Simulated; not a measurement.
# In2Pt: response to strain

Aim: deform In2Pt (equal xx and yy strain of +1 %) and compute stress, forces and field gradients with LAPW, PAW and all-electron datasets made for the crystal.

Method: DFT PBEsol, scalar-relativistic.

### 1 The system as given

The structure is cubic, space group Fm-3m (No. 225). The conventional cell has a = 6.364 Å, b = 6.364 Å, c = 6.364 Å, α = 90.00°, β = 90.00°, γ = 90.00°. Around In (site symmetry -43m) lie 4 Pt at 2.76 Å. Around Pt (site symmetry m-3m) lie 8 In at 2.76 Å.

Coordinates:

```
CELL_PARAMETERS angstrom
0.00000 3.18200 3.18200
3.18200 0.00000 3.18200
3.18200 3.18200 0.00000
ATOMIC_POSITIONS crystal
In 0.25000 0.25000 0.25000
In 0.75000 0.75000 0.75000
Pt 0.00000 0.00000 0.00000
```

Atoms are numbered in the order of the input: In1, In2, Pt3.

### 2 The deformed structure

Space group Fm-3m before, I4/mmm after.

### 3 LAPW, all electrons

Input file input.yaml:

```yaml
crystal:
  lattice:
    - [0.0, 3.21382, 3.182]
    - [3.21382, 0.0, 3.182]
    - [3.21382, 3.21382, 0.0]
  atoms:
    - { symbol: In, position: [0.25, 0.25, 0.25] }
    - { symbol: In, position: [0.75, 0.75, 0.75] }
    - { symbol: Pt, position: [0.0, 0.0, 0.0] }
kpoints:
  mp_grid: { grid: [11, 11, 11] }
  band_path:
    path:
      - [0.0, 0.0, 0.0]
      - [0.0, 0.5, 0.5]
      - [0.25, 0.75, 0.5]
      - [0.0, 0.5, 0.0]
      - [0.0, 0.0, 0.0]
      - [0.5, 0.5, 0.0]
      - [0.3775125, 0.6224875, 0.0]
      - [-0.3775125, 0.3775125, 0.0]
      - [0.0, 0.0, 0.0]
    npoints: 5
scf:
  occupations: { method: fermi_dirac, width: 0.08 }
hamiltonian:
  xc: pbesol
  pseudopotentials: { kind: all_electron, lapw: { basis_error: 0.001 } }
output:
  forces: true
  stress: true
  eigenvalues: true
```

The run is started by

```
dft run input.yaml --threads 1 --pin off --max-ram 4096MiB --backend cpu --events-out ev --progress --plain --runs-dir out
```

Log, shortened:

```text
LAPW: plane waves up to 8.375 Å⁻¹, error target 1.0e-3 eV per atom; small_component_spin mean_spin; In in spheres of 1.381 Å, 21 of its electrons in bands, Dirac shells []; Pt in spheres of 1.393 Å, 42 of its electrons in bands, Dirac shells []
[...]
Pseudopotentials: kind: all_electron
Pseudopotential: In, LAPW, valence charge 21, Koelling and Harmon's equation, gaussian nucleus
Pseudopotential: Pt, LAPW, valence charge 42, Koelling and Harmon's equation, gaussian nucleus
Functional definition: PBEsol
[...]
Crystal: 3 atoms, lattice volume = 65.731 Å³
Basis set: ecut = 267.25243845874473 eV, 645 PW (Γ), exchange–correlation at level 2
Bands: 51, of which v1, the nominal top of the filled ones, is band 42 counted from 1 (41 counted from 0)
Symmetry: 16 space group operations
Space group: I4/mmm (ITA 139), of the structure as read, at distance tolerance 4.0e-5 Å
k-points: 126 of 1331
[...]
SCF iter   1: F=—  HF=-820767.067038 eV  |F-HF|=—  |Δ(HF+E_count)|=         —  Δρ=2.01e-2  dr2=1.94e-1  ethr=2.30e-4  ⟨swp⟩=2.8  Hψ=40830  notcnv=0
[...]
the basis was enlarged: its passes take 207.8 KiB over the memory plan, 1 of 1 planned eigensolver slots
[...]
SCF iter   8: F=-820766.718608 eV  HF=-820766.718608 eV  |F-HF|=5.47e-9  |Δ(HF+E_count)|=   8.09e-8  Δρ=3.83e-6  dr2=6.43e-9  ethr=6.70e-11  ⟨swp⟩=2.9  Hψ=18653  notcnv=0
[...]
NSCF: frozen V_eff on 41 k-points
SCF converged after 8 iterations
Free energy (F): -820766.718608 eV
[...]
E sigma→0 (E₀):  -820766.705727 eV
Entropy (-TS):   -0.025762 eV (-8.587 meV/atom)
Fermi energy:    16.955611 eV
[...]
--- Forces (eV/Å), atoms counted from 1 ---
  atom   1  In     0.00000000    -0.00000000     0.00000000
  atom   2  In     0.00000000    -0.00000000     0.00000000
  atom   3  Pt     0.00000000     0.00000000     0.00000000
[...]
--- Stress (GPa, compression-positive) ---
       -1.758591       0.000000       0.000000
        0.000000      -1.758591       0.000000
        0.000000       0.000000      -1.185541
  P = ⅓ Tr σ = -1.5676 GPa (-15.676 kbar)
--- Band table (eV; the first three rows and the last of 126) ---
[...]
```

Run time: 2.2 min. Hardware: 1 thread of Arm Neoverse V1, shared host; peak memory 1 GiB.

In short: pressure -1.57 GPa; no gap.

### 4 Frozen-core PAW

Input file input.yaml:

```yaml
crystal:
  lattice:
    - [0.0, 3.21382, 3.182]
    - [3.21382, 0.0, 3.182]
    - [3.21382, 3.21382, 0.0]
  atoms:
    - { symbol: In, position: [0.25, 0.25, 0.25] }
    - { symbol: In, position: [0.75, 0.75, 0.75] }
    - { symbol: Pt, position: [0.0, 0.0, 0.0] }
kpoints:
  mp_grid: { grid: [11, 11, 11] }
scf:
  occupations: { method: fermi_dirac, width: 0.08 }
hamiltonian:
  xc: pbesol
  pseudopotentials: { kind: paw }
output:
  forces: true
  stress: true
  eigenvalues: true
  efg: { contact_densities: true }
  write_density: true
  write_potential: true
  elf: true
  volumetric_format: npy
```

The run is started by

```
dft run input.yaml --threads 1 --pin off --max-ram 4096MiB --backend cpu --events-out ev --progress --plain --runs-dir out
```

Log, shortened:

```text
In, Pt: output.efg is read without spin–orbit coupling, which moves field gradients at and beside such atoms by some per cent and up to a factor of two; PAW files take it under magnetization.noncollinear and magnetization.spin_orbit
[...]
Pseudopotentials: kind: paw
Pseudopotential: In, paw, valence charge 13, recommended cutoff 420 eV (normal)
Pseudopotential: Pt, paw, valence charge 18, recommended cutoff 420 eV (normal)
[... 1 set-up line as earlier in the session ...]
[...]
Crystal: 3 atoms, lattice volume = 65.731 Å³
Basis set: ecut = 420 eV, 1259 PW (Γ), exchange–correlation on 64×64×64 points (8 copies of the dense FFT grid, shifted against one another)
Bands: 27, of which v1, the nominal top of the filled ones, is band 22 counted from 1 (21 counted from 0)
[... 2 set-up lines as earlier in the session ...]
[...]
  atom   2  In     0.00000000     0.00000000     0.00000000
  atom   3  Pt     0.00000000     0.00000000     0.00000000
[...]
--- Stress (GPa, compression-positive) ---
       -1.774148       0.000000       0.000000
        0.000000      -1.774148       0.000000
        0.000000       0.000000      -1.201237
  P = ⅓ Tr σ = -1.5832 GPa (-15.832 kbar)
--- PAW observables at the nuclei: V_zz in 10²¹ V/m², potentials from the cell's mean, atoms counted from 1 ---
  atom   1  In V_zz =    -0.065896   η = 0.0000   by run symmetry: allowed
            electrostatic potential = -7943.955444 V   contact ρ = 1131359.459305 e/Å³
  atom   2  In V_zz =    -0.065896   η = 0.0000   by run symmetry: allowed
            electrostatic potential = -7943.955444 V   contact ρ = 1131359.459305 e/Å³
  atom   3  Pt V_zz =    +0.151659   η = 0.0000   by run symmetry: allowed
            electrostatic potential = -16117.574858 V   contact ρ = 12069451.299701 e/Å³
--- Band table (eV; the first three rows and the last of 126) ---
[... band rows left out ...]
[...]
```

Wall time 19 s (1 thread of Arm Neoverse V1, shared host); peak memory 0.52 GiB.

Result: pressure -1.58 GPa; no gap; Vzz In1 -0.07 (η = 0.00), Pt3 0.15 (η = 0.00) (10²¹ V/m²).

The fields are shown in the conventional cell of this run's space group, carried over from its grid by interpolation.

Density in a lattice plane of the grid's cell (edges 4.55 and 6.36 Å, at 0.000 of the third edge), which holds In and Pt.

Ten even steps from ' ' (0.02 e/Å³) to '@' (12.27 e/Å³):
```
##**==..                      ..==**
----..                          ..--
              ....::....            
              ::++**++::            
            ..==%%@@%%==..          
              ::++**++::            
              ....::....            
                                    
                                    
                                    
                                    
                                    
              ....::....            
              ::++**++::            
            ..==%%@@%%==..          
              ::++**++::            
              ....::....            
----..                          ..--
##**==..                      ..==**
@@%%++::                      ::++%%
```
Columns run along the first of these edges and rows up along the second, over one cell in 18 and 20 even steps from the bottom left corner. Atoms in the plane (fractional): In at (0.50, 0.75), In at (0.50, 0.25), Pt at (0.00, 0.00).

ELF in the same plane.

Values, 12 rows by 8 columns:
```
0.65 0.48 0.33 0.23 0.23 0.23 0.33 0.48
0.36 0.32 0.27 0.23 0.09 0.23 0.27 0.32
0.28 0.29 0.21 0.11 0.00 0.11 0.21 0.29
0.12 0.16 0.21 0.25 0.09 0.25 0.21 0.16
0.03 0.06 0.18 0.22 0.23 0.22 0.18 0.06
0.01 0.03 0.13 0.25 0.28 0.25 0.13 0.03
0.03 0.06 0.18 0.22 0.23 0.22 0.18 0.06
0.12 0.16 0.21 0.25 0.09 0.25 0.21 0.16
0.28 0.29 0.21 0.11 0.00 0.11 0.21 0.29
0.36 0.32 0.27 0.23 0.09 0.23 0.27 0.32
0.65 0.48 0.33 0.23 0.23 0.23 0.33 0.48
0.67 0.62 0.30 0.34 0.28 0.34 0.30 0.62
```
Columns run along the first of these edges and rows up along the second, over one cell in 8 and 12 even steps from the bottom left corner. Atoms in the plane (fractional): In at (0.50, 0.75), In at (0.50, 0.25), Pt at (0.00, 0.00).

Both are smooth fields of the valence electrons: close to the nuclei they are not physical.

### 5 All-electron PAW on datasets made for the crystal

input.yaml: that of step 4 with these lines changed.

```diff
@@ -15,3 +15,3 @@
   xc: pbesol
-  pseudopotentials: { kind: paw }
+  pseudopotentials: { kind: all_electron, datasets: crystal }
 output:
@@ -21,5 +21 @@
   efg: { contact_densities: true }
-  write_density: true
-  write_potential: true
-  elf: true
-  volumetric_format: npy
```

The run is started by

```
dft run input.yaml --threads 1 --pin off --max-ram 4096MiB --backend cpu --events-out ev --progress --plain --runs-dir out
```

Log, shortened:

```text
[...]
In, Pt: output.efg is read without spin–orbit coupling, which moves field gradients at and beside such atoms by some per cent and up to a factor of two; PAW files take it under magnetization.noncollinear and magnetization.spin_orbit
[...]
[... 1 set-up line as earlier in the session ...]
Pseudopotential: In, paw, valence charge 21, recommended cutoff 260 eV (normal), Koelling and Harmon's equation, gaussian nucleus
Pseudopotential: Pt, paw, valence charge 18, recommended cutoff 260 eV (normal), Koelling and Harmon's equation, gaussian nucleus
[... 1 set-up line as earlier in the session ...]
[...]
Crystal: 3 atoms, lattice volume = 65.731 Å³
Basis set: ecut = 260 eV, 609 PW (Γ), exchange–correlation on 48×48×48 points (8 copies of the dense FFT grid, shifted against one another)
Bands: 22, of which v1, the nominal top of the filled ones, is band 18 counted from 1 (17 counted from 0)
[...]
        0.000000       0.000000      -1.186300
  P = ⅓ Tr σ = -1.5682 GPa (-15.682 kbar)
  It holds what live shells' own plane waves past their cutoff add
--- PAW observables at the nuclei: V_zz in 10²¹ V/m², potentials from the cell's mean, atoms counted from 1 ---
  atom   1  In V_zz =    -0.061203   η = 0.0000   by run symmetry: allowed
            electrostatic potential = -7941.989836 V   contact ρ = 1131289.548633 e/Å³
  atom   2  In V_zz =    -0.061203   η = 0.0000   by run symmetry: allowed
            electrostatic potential = -7941.989836 V   contact ρ = 1131289.548633 e/Å³
  atom   3  Pt V_zz =    +0.157676   η = 0.0000   by run symmetry: allowed
            electrostatic potential = -16114.690307 V   contact ρ = 12062317.602465 e/Å³
--- Band table (eV; the first three rows and the last of 126) ---
  k-point 0: bands = ["2.3184", "2.3364", "2.5036", "2.5036", "2.5150", "2.8143", "2.8214", "2.8214", "3.0378", "3.0490", "7.1489", "12.8217", "12.8339", "12.8339", "14.1744", "14.1956", "17.8726", "21.2594", "21.3874", "21.3874"]
[...]
```

Wall time 46 s (1 thread of Arm Neoverse V1, shared host); peak memory 1 GiB.

Read from it: pressure -1.57 GPa; no gap; Vzz In1 -0.06 (η = 0.00), Pt3 0.16 (η = 0.00) (10²¹ V/m²).

### 6 Side by side

Stress (GPa, compression positive):

```tsv
method	xx	yy	zz	yz	xz	xy
LAPW	-1.76	-1.76	-1.19	0.00	0.00	0.00
PAW	-1.77	-1.77	-1.20	0.00	0.00	0.00
crystal datasets	-1.76	-1.76	-1.19	0.00	0.00	0.00
```

```
          method  pressure (GPa)  Vzz In1 (10²¹ V/m²)  Vzz Pt3 (10²¹ V/m²)  SCF cycles, by the record's count
            LAPW           -1.57                    –                    –                                  8
             PAW           -1.58                -0.07                 0.15                                  6
crystal datasets           -1.57                -0.06                 0.16                                 11
```

### 7 Summary of results

| quantity | value |
| --- | --- |
| pressure | LAPW -1.57, PAW -1.58, crystal datasets -1.57 GPa |
| largest shear or deviatoric stress (LAPW) | 0.38 GPa |

The largest part of the stress beyond the pressure is 0.38 GPa in size, in the zz component; the atoms are carried along and not relaxed. No run of the undeformed cell stands beside it, so pressure and stress hold what the given cell had before the change, as far as its symmetry allows. PAW: stress within 0.02 GPa of LAPW. Crystal datasets: stress within 0.01 GPa of LAPW. Spin-orbit coupling is left out, though the cell holds Pt; in elements this heavy it can shift bands and gaps by tenths of an eV.
